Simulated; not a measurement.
# SrO: ab initio molecular dynamics, part 2 of 2

This session takes SrO and sets out to follow short trajectories in a supercell.

DFT PBEsol, scalar-relativistic, plane waves, PAW.

## (4) Dynamics at 2600 K

35 steps of 4 fs with a Langevin thermostat, velocities drawn for 2600 K, at 1.10 times the reference volume.

The input, input.yaml:

```yaml
crystal:
  lattice:
    - [-5.3055068814, 5.3055068814, 0.0]
    - [-5.3055068814, 0.0, 5.3055068814]
    - [0.0, 5.3055068814, 5.3055068814]
  atoms:
    - { symbol: Sr, position: [0.0, 0.0, 0.0] }
    - { symbol: Sr, position: [0.5, 0.0, 0.0] }
    - { symbol: Sr, position: [0.0, 0.5, 0.0] }
    - { symbol: Sr, position: [0.0, 0.0, 0.5] }
    - { symbol: Sr, position: [0.5, 0.5, 0.0] }
    - { symbol: Sr, position: [0.5, 0.0, 0.5] }
    - { symbol: Sr, position: [0.0, 0.5, 0.5] }
    - { symbol: Sr, position: [0.5, 0.5, 0.5] }
    - { symbol: O, position: [0.75, 0.75, 0.75] }
    - { symbol: O, position: [0.25, 0.75, 0.75] }
    - { symbol: O, position: [0.75, 0.25, 0.75] }
    - { symbol: O, position: [0.75, 0.75, 0.25] }
    - { symbol: O, position: [0.25, 0.25, 0.75] }
    - { symbol: O, position: [0.25, 0.75, 0.25] }
    - { symbol: O, position: [0.75, 0.25, 0.25] }
    - { symbol: O, position: [0.25, 0.25, 0.25] }
basis:
  ecutwfc: 420
kpoints:
  mp_grid: { grid: [2, 2, 2], shift: [0.5, 0.5, 0.5] }
hamiltonian:
  xc: pbesol
scf:
  occupations: { method: fermi_dirac, width: 0.2241 }
  lower_state_search: "off"
  convergence: { dr2_threshold: 1.0e-07 }
output:
  forces: true
  stress: true
md:
  timestep: 4.0
  n_steps: 35
  ensemble: nvt_langevin
  temperature: 2600.0
  initial_velocities: maxwell_boltzmann
  seed: 25188
  friction: 0.02
```

Run with:

```console
$ dft run input.yaml --threads 4 --pin off --max-ram 5120MiB --backend cpu --events-out ev --progress --plain --runs-dir out
```

What it wrote:

```text
Warning: md: disabling space-group detection — thermal motion breaks the input geometry's symmetry, so no spatial operation reduces the k-mesh or symmetrises the density; time reversal is kept, so that k and −k are solved as one point where they differ and the mesh holds both, and exact exchange and, on two spinor components, a DFT+U term hold to it where the run has them: on two components no moment then forms, and a state that bears one, which a typed moment (crystal.atoms[].spin; refused beside efield: under a hybrid functional) reaches, can lie lower, under hf by electronvolts; crystal.symmetry.detect: false (a key that needs symmetry detection or time reversal refuses this as the deck is read) with time_reversal: false beside it drops time reversal too
Warning: output.stress: scf.convergence.dr2_threshold = 1e-7 eV (the SCF's general default) is looser than the 1.6e-9 eV advised for a printed stress (1e-10 eV for each atom of the cell: 16). What an SCF threshold leaves in a stress goes as its square root, and in the free energy as the threshold itself, and one threshold admits the most on a small cell: of the crystals measured, under no hybrid functional and no lock of the moments, on runs that ended without the residual-converged pass, on stresses that held no estimate of that error, the worst erred by over 100 MPa in a component at 1e-7 eV an atom and by under 5 at 1e-10. Set scf.convergence.dr2_threshold to 1.6e-9 eV or tighter. The threshold is an SCF's pass mark: one that does not reach it within its budget of iterations ends unconverged, or closes short of it on a stop that the run arms, and scf.convergence.dr2_threshold's page says what that costs each kind of run
Warning: RAYON_NUM_THREADS=4 ignored (pool sized by the plan → 4); use --threads N
band count auto-derived: 84 (N_el = 128.0; filled up to band 64; 80 by the electrons, moments and atoms)
Engine: dft, x86_64-unknown-linux-gnu
Pseudopotentials: kind: paw
Pseudopotential: Sr, paw, valence charge 10, recommended cutoff 420 eV (normal), Sr.paw
Pseudopotential: O, paw, valence charge 6, recommended cutoff 420 eV (normal), O.paw
Functional definition: PBEsol
  exchange = pbesol_x
  correlation = pbesol_c
Crystal: 16 atoms, lattice volume = 298.683 Å³
Basis set: ecut = 420 eV, 5817 PW (Γ), exchange–correlation on 108×108×108 points (8 copies of the dense FFT grid, shifted against one another)
Bands: 84, of which v1, the nominal top of the filled ones, is band 64 counted from 1 (63 counted from 0)
Symmetry: 1 space group operations
k-points: 4 of 8 (time reversal used)
Non-local potential: Sr, projectors of the file, l = 0: 3, l = 1: 2, l = 2: 2
Non-local potential: O, projectors of the file, l = 0: 2, l = 1: 2, l = 2: 1
PAW form: soft (Blöchl's): semilocal exchange-correlation on the pseudo side does not see the compensation charge
PAW frozen core: Sr, regenerated for the run's functional, and the local potential with it (the file was generated under x = pbe(κ = 0.804, μ = 0.2195149727645171), c = pbe(β = 0.06672455060314922))
PAW frozen core: O, regenerated for the run's functional, and the local potential with it (the file was generated under x = pbe(κ = 0.804, μ = 0.2195149727645171), c = pbe(β = 0.06672455060314922))
PAW one-centre angular grid: Sr, 110 points (default); XC on 64 Gauss nodes
PAW one-centre angular grid: O, 110 points (default); XC on 64 Gauss nodes
Initial density: superposition of atomic densities (neutral atoms: chi_scale 0, normalization atom), corrected by the library's trained network
Initial wavefunctions: pseudopotential atomic-orbital guess
Functional: x = pbesol(κ = 0.804, μ = 0.12345679012345678), c = pbesol(β = 0.046)
SCF iter   1: F=—  HF=-32448.259738 eV  |F-HF|=—  |Δ(HF+E_count)|=         —  Δρ=1.47e-2  dr2=6.38e-1  ethr=1.77e-3  ⟨swp⟩=14.5  Hψ=2343  notcnv=0
preconditioner: auto → Resta (q_TF=auto, 2.369 Å⁻¹)  ε∞=3.4  [insulator: Δε(μ)=3.628 eV  Ē_g=14.634 eV  σ=0.224 eV  W_gap=1.00  n_scr=64 (ndim 8)  ℏωp=22.7 eV  f_vac=0.000  D(μ)=0.01/eV (n_scr^D=0)  ε∞_Penn≈3.4]
SCF iter   2: F=—  HF=-32448.134457 eV  |F-HF|=—  |Δ(HF+E_count)|=   1.25e-1  Δρ=2.48e-3  dr2=2.53e-2  ethr=4.98e-4  ⟨swp⟩=2.0  Hψ=477  notcnv=0
SCF iter   3: F=—  HF=-32448.129326 eV  |F-HF|=—  |Δ(HF+E_count)|=   5.13e-3  Δρ=8.15e-4  dr2=2.17e-3  ethr=1.97e-5  ⟨swp⟩=2.0  Hψ=428  notcnv=0
SCF iter   4: F=—  HF=-32448.129094 eV  |F-HF|=—  |Δ(HF+E_count)|=   2.32e-4  Δρ=1.66e-4  dr2=5.22e-5  ethr=1.69e-6  ⟨swp⟩=2.0  Hψ=415  notcnv=0
SCF iter   5: F=—  HF=-32448.128943 eV  |F-HF|=—  |Δ(HF+E_count)|=   1.50e-4  Δρ=2.88e-5  dr2=1.83e-6  ethr=4.08e-8  ⟨swp⟩=2.0  Hψ=537  notcnv=0
SCF iter   6: F=—  HF=-32448.128946 eV  |F-HF|=—  |Δ(HF+E_count)|=   2.43e-6  Δρ=1.12e-5  dr2=1.71e-7  ethr=7.81e-11  ⟨swp⟩=5.0  Hψ=1303  notcnv=0
SCF iter   7: F=-32448.128946 eV  HF=-32448.128946 eV  |F-HF|=6.69e-9  |Δ(HF+E_count)|=   1.45e-8  Δρ=2.53e-6  dr2=1.05e-8  ethr=7.81e-11  ⟨swp⟩=4.0  Hψ=964  notcnv=0
SCF 1 converged in 7 iterations: F = -32448.128946 eV  dr2 = 1.05e-8
md step     0: t =     0.00 fs  T =  2437.5 K  F+E_penalty+E_count = -32448.12894571 eV  E_kin = 5.041140 eV  P_inst = -5.9916 GPa  (7 SCF iters)
Initial density: handed on by an earlier stage of this run
Initial wavefunctions: those handed on with the density
iter 1 solved again at ethr=9.19e-5 eV; its pass at ethr=3.10e-3 eV (dr2=1.18e-1 eV) is discarded
SCF iter   1: F=—  HF=-32448.052403 eV  |F-HF|=—  |Δ(HF+E_count)|=         —  Δρ=7.89e-3  dr2=1.20e-1  ethr=9.19e-5  ⟨swp⟩=2.0  Hψ=1939  notcnv=0
preconditioner: auto → Resta (q_TF=auto, 2.369 Å⁻¹)  ε∞=3.4  [insulator: Δε(μ)=3.778 eV  Ē_g=14.706 eV  σ=0.224 eV  W_gap=1.00  n_scr=64 (ndim 8)  ℏωp=22.7 eV  f_vac=0.000  D(μ)=0.01/eV (n_scr^D=0)  ε∞_Penn≈3.4]
SCF iter   2: F=—  HF=-32448.026548 eV  |F-HF|=—  |Δ(HF+E_count)|=   2.59e-2  Δρ=3.54e-3  dr2=2.55e-2  ethr=9.19e-5  ⟨swp⟩=2.0  Hψ=526  notcnv=0
SCF iter   3: F=—  HF=-32448.022545 eV  |F-HF|=—  |Δ(HF+E_count)|=   4.00e-3  Δρ=5.71e-4  dr2=9.55e-4  ethr=1.99e-5  ⟨swp⟩=2.5  Hψ=533  notcnv=0
SCF iter   4: F=—  HF=-32448.022645 eV  |F-HF|=—  |Δ(HF+E_count)|=   9.95e-5  Δρ=1.69e-4  dr2=7.03e-5  ethr=7.46e-7  ⟨swp⟩=2.0  Hψ=484  notcnv=0
SCF iter   5: F=—  HF=-32448.022452 eV  |F-HF|=—  |Δ(HF+E_count)|=   1.93e-4  Δρ=3.83e-5  dr2=3.04e-6  ethr=5.49e-8  ⟨swp⟩=2.0  Hψ=546  notcnv=0
SCF iter   6: F=—  HF=-32448.022454 eV  |F-HF|=—  |Δ(HF+E_count)|=   2.23e-6  Δρ=6.95e-6  dr2=1.20e-7  ethr=2.37e-9  ⟨swp⟩=2.5  Hψ=512  notcnv=0
SCF iter   7: F=-32448.022454 eV  HF=-32448.022454 eV  |F-HF|=2.31e-9  |Δ(HF+E_count)|=   6.74e-8  Δρ=2.18e-6  dr2=1.24e-8  ethr=7.81e-11  ⟨swp⟩=4.0  Hψ=1104  notcnv=0
SCF 2 converged in 7 iterations: F = -32448.022454 eV  dr2 = 1.24e-8
md step     1: t =     4.00 fs  T =  2460.0 K  F+E_penalty+E_count = -32448.02245415 eV  E_kin = 5.087596 eV  P_inst = -5.8461 GPa  (7 SCF iters)
iter 1 solved again at ethr=8.64e-5 eV; its pass at ethr=3.10e-3 eV (dr2=1.11e-1 eV) is discarded
SCF iter   1: F=—  HF=-32447.754338 eV  |F-HF|=—  |Δ(HF+E_count)|=         —  Δρ=7.97e-3  dr2=1.12e-1  ethr=8.64e-5  ⟨swp⟩=2.0  Hψ=1924  notcnv=0
preconditioner: auto → Resta (q_TF=auto, 2.369 Å⁻¹)  ε∞=3.4  [insulator: Δε(μ)=3.695 eV  Ē_g=14.686 eV  σ=0.224 eV  W_gap=1.00  n_scr=64 (ndim 8)  ℏωp=22.7 eV  f_vac=0.000  D(μ)=0.01/eV (n_scr^D=0)  ε∞_Penn≈3.4]
SCF iter   2: F=—  HF=-32447.730395 eV  |F-HF|=—  |Δ(HF+E_count)|=   2.39e-2  Δρ=3.59e-3  dr2=2.40e-2  ethr=8.64e-5  ⟨swp⟩=2.0  Hψ=530  notcnv=0
SCF iter   3: F=—  HF=-32447.726997 eV  |F-HF|=—  |Δ(HF+E_count)|=   3.40e-3  Δρ=5.77e-4  dr2=9.53e-4  ethr=1.87e-5  ⟨swp⟩=2.8  Hψ=603  notcnv=0
SCF iter   4: F=—  HF=-32447.727096 eV  |F-HF|=—  |Δ(HF+E_count)|=   9.81e-5  Δρ=1.62e-4  dr2=6.83e-5  ethr=7.44e-7  ⟨swp⟩=2.2  Hψ=457  notcnv=0
SCF iter   5: F=—  HF=-32447.726895 eV  |F-HF|=—  |Δ(HF+E_count)|=   2.01e-4  Δρ=3.71e-5  dr2=2.97e-6  ethr=5.34e-8  ⟨swp⟩=2.2  Hψ=550  notcnv=0
SCF iter   6: F=—  HF=-32447.726897 eV  |F-HF|=—  |Δ(HF+E_count)|=   2.04e-6  Δρ=7.85e-6  dr2=1.49e-7  ethr=2.32e-9  ⟨swp⟩=2.2  Hψ=578  notcnv=0
SCF iter   7: F=-32447.726897 eV  HF=-32447.726897 eV  |F-HF|=3.31e-9  |Δ(HF+E_count)|=   6.07e-8  Δρ=2.51e-6  dr2=1.63e-8  ethr=7.81e-11  ⟨swp⟩=4.0  Hψ=1120  notcnv=0
SCF 3 converged in 7 iterations: F = -32447.726897 eV  dr2 = 1.63e-8
md step     2: t =     8.00 fs  T =  2275.3 K  F+E_penalty+E_count = -32447.72689680 eV  E_kin = 4.705639 eV  P_inst = -5.6243 GPa  (7 SCF iters)
[... from here on, the SCF cycles and remarks between the steps are left out ...]
md step     3: t =    12.00 fs  T =  2611.0 K  F+E_penalty+E_count = -32447.27362723 eV  E_kin = 5.400053 eV  P_inst = -4.8386 GPa  (7 SCF iters)
md step     4: t =    16.00 fs  T =  2108.0 K  F+E_penalty+E_count = -32446.70749110 eV  E_kin = 4.359755 eV  P_inst = -4.5569 GPa  (7 SCF iters)
md step     5: t =    20.00 fs  T =  2056.3 K  F+E_penalty+E_count = -32446.12716613 eV  E_kin = 4.252738 eV  P_inst = -3.8441 GPa  (6 SCF iters)
md step     6: t =    24.00 fs  T =  1577.5 K  F+E_penalty+E_count = -32445.56942990 eV  E_kin = 3.262490 eV  P_inst = -3.3443 GPa  (6 SCF iters)
md step     7: t =    28.00 fs  T =  1285.1 K  F+E_penalty+E_count = -32445.07983040 eV  E_kin = 2.657821 eV  P_inst = -2.7814 GPa  (6 SCF iters)
md step     8: t =    32.00 fs  T =  1128.9 K  F+E_penalty+E_count = -32444.63809481 eV  E_kin = 2.334775 eV  P_inst = -2.2801 GPa  (6 SCF iters)
md step     9: t =    36.00 fs  T =  1168.3 K  F+E_penalty+E_count = -32444.25141177 eV  E_kin = 2.416285 eV  P_inst = -1.8051 GPa  (6 SCF iters)
md step    10: t =    40.00 fs  T =  1117.8 K  F+E_penalty+E_count = -32444.20720979 eV  E_kin = 2.311751 eV  P_inst = -1.7746 GPa  (7 SCF iters)
md step    11: t =    44.00 fs  T =  1349.5 K  F+E_penalty+E_count = -32444.43693217 eV  E_kin = 2.791048 eV  P_inst = -1.8223 GPa  (6 SCF iters)
md step    12: t =    48.00 fs  T =  1148.5 K  F+E_penalty+E_count = -32444.72513452 eV  E_kin = 2.375222 eV  P_inst = -2.2865 GPa  (6 SCF iters)
md step    13: t =    52.00 fs  T =  1441.9 K  F+E_penalty+E_count = -32445.04652166 eV  E_kin = 2.982007 eV  P_inst = -2.4325 GPa  (6 SCF iters)
md step    14: t =    56.00 fs  T =  1975.4 K  F+E_penalty+E_count = -32445.33174248 eV  E_kin = 4.085361 eV  P_inst = -2.3696 GPa  (6 SCF iters)
md step    15: t =    60.00 fs  T =  2589.2 K  F+E_penalty+E_count = -32445.53373405 eV  E_kin = 5.354950 eV  P_inst = -2.1218 GPa  (6 SCF iters)
md step    16: t =    64.00 fs  T =  2661.9 K  F+E_penalty+E_count = -32445.54269950 eV  E_kin = 5.505216 eV  P_inst = -2.0568 GPa  (6 SCF iters)
md step    17: t =    68.00 fs  T =  2964.9 K  F+E_penalty+E_count = -32445.44080478 eV  E_kin = 6.131984 eV  P_inst = -1.7383 GPa  (6 SCF iters)
md step    18: t =    72.00 fs  T =  2876.0 K  F+E_penalty+E_count = -32445.25417160 eV  E_kin = 5.947990 eV  P_inst = -1.6842 GPa  (6 SCF iters)
md step    19: t =    76.00 fs  T =  2832.1 K  F+E_penalty+E_count = -32444.85232742 eV  E_kin = 5.857214 eV  P_inst = -1.3996 GPa  (6 SCF iters)
md step    20: t =    80.00 fs  T =  2374.2 K  F+E_penalty+E_count = -32444.35068644 eV  E_kin = 4.910270 eV  P_inst = -1.2536 GPa  (7 SCF iters)
md step    21: t =    84.00 fs  T =  2252.7 K  F+E_penalty+E_count = -32443.98548972 eV  E_kin = 4.658922 eV  P_inst = -0.8424 GPa  (6 SCF iters)
md step    22: t =    88.00 fs  T =  2592.6 K  F+E_penalty+E_count = -32443.86502889 eV  E_kin = 5.361980 eV  P_inst = -0.1794 GPa  (6 SCF iters)
md step    23: t =    92.00 fs  T =  2065.3 K  F+E_penalty+E_count = -32443.83708482 eV  E_kin = 4.271421 eV  P_inst = -0.1184 GPa  (6 SCF iters)
md step    24: t =    96.00 fs  T =  1841.3 K  F+E_penalty+E_count = -32443.87577360 eV  E_kin = 3.808128 eV  P_inst = 0.0811 GPa  (6 SCF iters)
md step    25: t =   100.00 fs  T =  2239.2 K  F+E_penalty+E_count = -32443.89593641 eV  E_kin = 4.631008 eV  P_inst = 0.6988 GPa  (6 SCF iters)
md step    26: t =   104.00 fs  T =  1981.8 K  F+E_penalty+E_count = -32443.76318241 eV  E_kin = 4.098659 eV  P_inst = 0.9918 GPa  (6 SCF iters)
md step    27: t =   108.00 fs  T =  1579.1 K  F+E_penalty+E_count = -32443.50293061 eV  E_kin = 3.265783 eV  P_inst = 1.0818 GPa  (6 SCF iters)
md step    28: t =   112.00 fs  T =  1924.8 K  F+E_penalty+E_count = -32443.20946044 eV  E_kin = 3.980841 eV  P_inst = 1.4931 GPa  (6 SCF iters)
md step    29: t =   116.00 fs  T =  2333.5 K  F+E_penalty+E_count = -32442.86640875 eV  E_kin = 4.826110 eV  P_inst = 1.9436 GPa  (6 SCF iters)
md step    30: t =   120.00 fs  T =  2529.4 K  F+E_penalty+E_count = -32442.52982368 eV  E_kin = 5.231137 eV  P_inst = 2.1499 GPa  (7 SCF iters)
md step    31: t =   124.00 fs  T =  2342.4 K  F+E_penalty+E_count = -32442.45559690 eV  E_kin = 4.844396 eV  P_inst = 1.7656 GPa  (6 SCF iters)
md step    32: t =   128.00 fs  T =  2691.6 K  F+E_penalty+E_count = -32442.58082392 eV  E_kin = 5.566577 eV  P_inst = 1.5618 GPa  (6 SCF iters)
md step    33: t =   132.00 fs  T =  2803.9 K  F+E_penalty+E_count = -32442.77680115 eV  E_kin = 5.798883 eV  P_inst = 1.2033 GPa  (7 SCF iters)
md step    34: t =   136.00 fs  T =  3068.1 K  F+E_penalty+E_count = -32443.06575822 eV  E_kin = 6.345360 eV  P_inst = 1.1928 GPa  (7 SCF iters)
iter 1 solved again at ethr=1.22e-4 eV; its pass at ethr=3.10e-3 eV (dr2=1.56e-1 eV) is discarded
SCF iter   1: F=—  HF=-32443.340165 eV  |F-HF|=—  |Δ(HF+E_count)|=         —  Δρ=9.34e-3  dr2=1.55e-1  ethr=1.22e-4  ⟨swp⟩=1.8  Hψ=1918  notcnv=0
preconditioner: auto → Resta (q_TF=auto, 2.369 Å⁻¹)  ε∞=3.5  [insulator: Δε(μ)=3.282 eV  Ē_g=14.505 eV  σ=0.224 eV  W_gap=1.00  n_scr=64 (ndim 8)  ℏωp=22.7 eV  f_vac=0.002  D(μ)=0.01/eV (n_scr^D=0)  ε∞_Penn≈3.5]
SCF iter   2: F=—  HF=-32443.307461 eV  |F-HF|=—  |Δ(HF+E_count)|=   3.27e-2  Δρ=4.27e-3  dr2=3.58e-2  ethr=1.21e-4  ⟨swp⟩=2.5  Hψ=486  notcnv=0
SCF iter   3: F=—  HF=-32443.300839 eV  |F-HF|=—  |Δ(HF+E_count)|=   6.62e-3  Δρ=6.44e-4  dr2=1.40e-3  ethr=2.79e-5  ⟨swp⟩=2.0  Hψ=461  notcnv=0
SCF iter   4: F=—  HF=-32443.300920 eV  |F-HF|=—  |Δ(HF+E_count)|=   8.12e-5  Δρ=2.07e-4  dr2=1.07e-4  ethr=1.09e-6  ⟨swp⟩=2.2  Hψ=528  notcnv=0
SCF iter   5: F=—  HF=-32443.300918 eV  |F-HF|=—  |Δ(HF+E_count)|=   2.36e-6  Δρ=4.57e-5  dr2=6.10e-6  ethr=8.37e-8  ⟨swp⟩=2.0  Hψ=552  notcnv=0
SCF iter   6: F=—  HF=-32443.300730 eV  |F-HF|=—  |Δ(HF+E_count)|=   1.88e-4  Δρ=1.04e-5  dr2=3.16e-7  ethr=4.77e-9  ⟨swp⟩=2.0  Hψ=561  notcnv=0
SCF iter   7: F=-32443.300730 eV  HF=-32443.300730 eV  |F-HF|=1.27e-8  |Δ(HF+E_count)|=   5.42e-8  Δρ=3.50e-6  dr2=3.34e-8  ethr=7.81e-11  ⟨swp⟩=5.0  Hψ=1215  notcnv=0
SCF 36 converged in 7 iterations: F = -32443.300730 eV  dr2 = 3.34e-8
md step    35: t =   140.00 fs  T =  3202.4 K  F+E_penalty+E_count = -32443.30072977 eV  E_kin = 6.623028 eV  P_inst = 1.4683 GPa  (7 SCF iters)
SCF converged after 7 iterations
Free energy (F): -32443.300730 eV
Harris-Foulkes:  -32443.300730 eV  (|F-HF|=1.27e-8)
Internal energy: -32443.294392 eV  (E = F + TS)
E sigma→0 (E₀):  -32443.297561 eV
Entropy (-TS):   -0.006338 eV (-0.396 meV/atom)
Fermi energy:    8.731036 eV
--- Per-component energies (eV) ---
  E_band       = -623.081280
  E_kinetic    = 3370.969067
  E_local      = -7626.717342  (includes V_loc(G=0)·N_el)
  E_nonlocal   = 2013.495038
  E_hartree    = 2144.357789
  E_xc         = -1968.261836
  E_vxc        = -2056.129367  (∫ρ·V_xc dr)
  E_paw        = -22370.635836  (= ΣΔE_a)
  E_vpaw       = -613.434452  (= ΣTr[D̂ρ^β])
  E_aug_tail   = 0.019134  (compensation charges beyond the density's cutoff)
  E_ewald      = -8007.877488
  E_core_change = 1.357083  (= ΣΔE_core)
  E_smearing   = -0.006338  (= −TS)
  E_closure    = 0.000000  (closes the sum)
  Σ components = -32443.300730   (vs F -32443.300730, Δ=0.00e0)
--- Forces (eV/Å), atoms counted from 1 ---
  atom   1  Sr     0.29415201    -1.30363396    -0.44905118
  atom   2  Sr    -1.04874130    -0.10288538    -2.00850259
  atom   3  Sr    -0.39927875     0.16962713    -0.95120238
  atom   4  Sr     1.51999142     0.15498672     1.31268566
  atom   5  Sr     0.78157300    -0.30670928     0.90709497
  atom   6  Sr    -0.31880058     2.17161202     0.64883722
  atom   7  Sr    -1.95246240    -0.55358379     0.16957715
  atom   8  Sr     2.85167844     2.78004211    -0.02526972
  atom   9  O      0.62114335     0.40928263    -0.21113722
  atom  10  O     -1.21273258     0.49272232    -0.17733817
  atom  11  O     -0.67088103     0.65074032     0.87702672
  atom  12  O     -1.37040230    -0.32515521     0.48930200
  atom  13  O      0.96699246    -2.00628718    -0.20412354
  atom  14  O     -0.23568028    -1.60042215    -0.17025149
  atom  15  O     -0.20663864    -1.27607719    -1.22555555
  atom  16  O      0.38016160     0.64570628     1.01788611
  max |Σ_I F_I| component: 7.44e-5 eV/Å
--- Stress (GPa, compression-positive) ---
       -1.691926      -1.952354       1.143459
       -1.952354       0.633340      -0.551356
        1.143459      -0.551356      -1.642004
  P = ⅓ Tr σ = -0.9002 GPa (-9.002 kbar)
--- MD trajectory: 35 steps, t = 0.0 → 140.0 fs ---
  final state: T = 3202.4 K   F+E_penalty+E_count = -32443.30072977 eV   E_kin = 6.623028 eV
```

Run time: 90 s. Hardware: 4 threads of Intel Xeon Platinum 8259CL at 2.50GHz (Skylake/Cascade Lake), shared host; peak memory 0.85 GiB.

## (5) Along the run

One row in 2; energies are changes from the first frame, and the pressure holds the kinetic part:

```csv
time (fs),T (K),potential (meV/atom),pressure (GPa)
0.0,2438,0.0,-6.0
8.0,2275,25.1,-5.6
16.0,2108,88.8,-4.6
24.0,1578,160.0,-3.3
32.0,1129,218.2,-2.3
40.0,1118,245.1,-1.8
48.0,1148,212.7,-2.3
56.0,1975,174.8,-2.4
64.0,2662,161.6,-2.1
72.0,2876,179.7,-1.7
80.0,2374,236.1,-1.3
88.0,2593,266.5,-0.2
96.0,1841,265.8,0.1
104.0,1982,272.9,1.0
112.0,1925,307.5,1.5
120.0,2529,349.9,2.1
128.0,2692,346.8,1.6
136.0,3068,316.4,1.2
```

Positions and forces at chosen times:

```xyz
16
Lattice="-5.306 5.306 0.000 -5.306 0.000 5.306 0.000 5.306 5.306" Properties=species:S:1:pos:R:3:forces:R:3 pbc="T T T" time_fs=92.0 T_K=2065
Sr    0.082    0.222    0.032   -0.959   -0.403   -0.601
Sr   -2.694    2.475    0.263   -0.473   -0.541   -2.796
Sr   -2.799   -0.029    2.827    0.524   -2.395   -0.511
Sr   -0.218    2.612    2.519    2.084   -0.138    0.424
Sr   -5.265    2.262    2.407   -4.229    0.898    1.374
Sr   -2.826    4.671    2.708   -0.263    3.015    0.204
Sr   -2.448    2.699    5.281   -1.724    0.670    1.893
Sr   -5.696    5.264    5.256    0.986   -1.451   -0.377
O    -7.774    8.138    7.932   -1.126   -0.356   -0.420
O    -5.343    5.087    8.080   -0.424   -0.460   -0.681
O    -5.580    7.592    5.427    1.204    0.264   -1.241
O    -8.123    5.120    5.409    0.323    0.092    0.118
O    -2.625    5.324    4.980   -0.336   -0.379    0.450
O    -5.688    2.740    5.319    0.535   -0.354    1.097
O    -5.649    5.154    2.276    0.767    0.883    1.234
O    -3.159    2.339    2.874    3.110    0.657   -0.167
16
Lattice="-5.306 5.306 0.000 -5.306 0.000 5.306 0.000 5.306 5.306" Properties=species:S:1:pos:R:3:forces:R:3 pbc="T T T" time_fs=140.0 T_K=3202
Sr    0.099    0.418   -0.113    0.294   -1.304   -0.449
Sr   -2.736    2.382    0.299   -1.049   -0.103   -2.009
Sr   -2.618   -0.178    2.855   -0.399    0.170   -0.951
Sr    0.036    2.554    2.433    1.520    0.155    1.313
Sr   -5.665    2.170    2.342    0.782   -0.307    0.907
Sr   -3.088    4.779    2.724   -0.319    2.172    0.649
Sr   -2.049    2.821    5.118   -1.952   -0.554    0.170
Sr   -5.870    4.813    5.340    2.852    2.780   -0.025
O    -8.055    7.862    7.633    0.621    0.409   -0.211
O    -5.027    5.053    8.076   -1.213    0.493   -0.177
O    -5.091    7.763    5.212   -0.671    0.651    0.877
O    -7.938    5.599    5.240   -1.370   -0.325    0.489
O    -2.517    5.540    5.123    0.967   -2.006   -0.204
O    -5.482    2.696    5.218   -0.236   -1.600   -0.170
O    -5.346    5.574    3.087   -0.207   -1.276   -1.226
O    -2.865    2.379    2.565    0.380    0.646    1.018
```

Pair distribution functions g(r) over the second half, up to half the cell's height:

```csv
r (Å),O-Sr
1.95,0.0
2.05,0.1
2.15,0.7
2.25,1.9
2.35,3.4
2.45,4.0
2.55,3.8
2.65,3.3
2.75,2.1
2.85,1.5
2.95,1.4
```

## (6) What came out

The summary covers parts 1 to 2.

```
                                                 quantity                 value
               mean temperature, second half (2600 K run)  2418 K, spread 432 K
                  mean pressure, second half (2600 K run)               0.6 GPa
mean potential energy above the perfect cell (2600 K run)          336 meV/atom
       mean square move, first to last frame (2600 K run)    O 0.13, Sr 0.27 Å²
```

Over the second half of the 2600 K run the temperature averages 2418 K, with a standard deviation of 432 K. Among the stored frames no atom gets farther than 0.7 Å from its first place (drift of the whole removed), against a shortest distance of 2.65 Å, so within this short run the atoms stay near their sites. The time step is on the long side for these atoms. Runs this short are not equilibrated, so the means are rough.
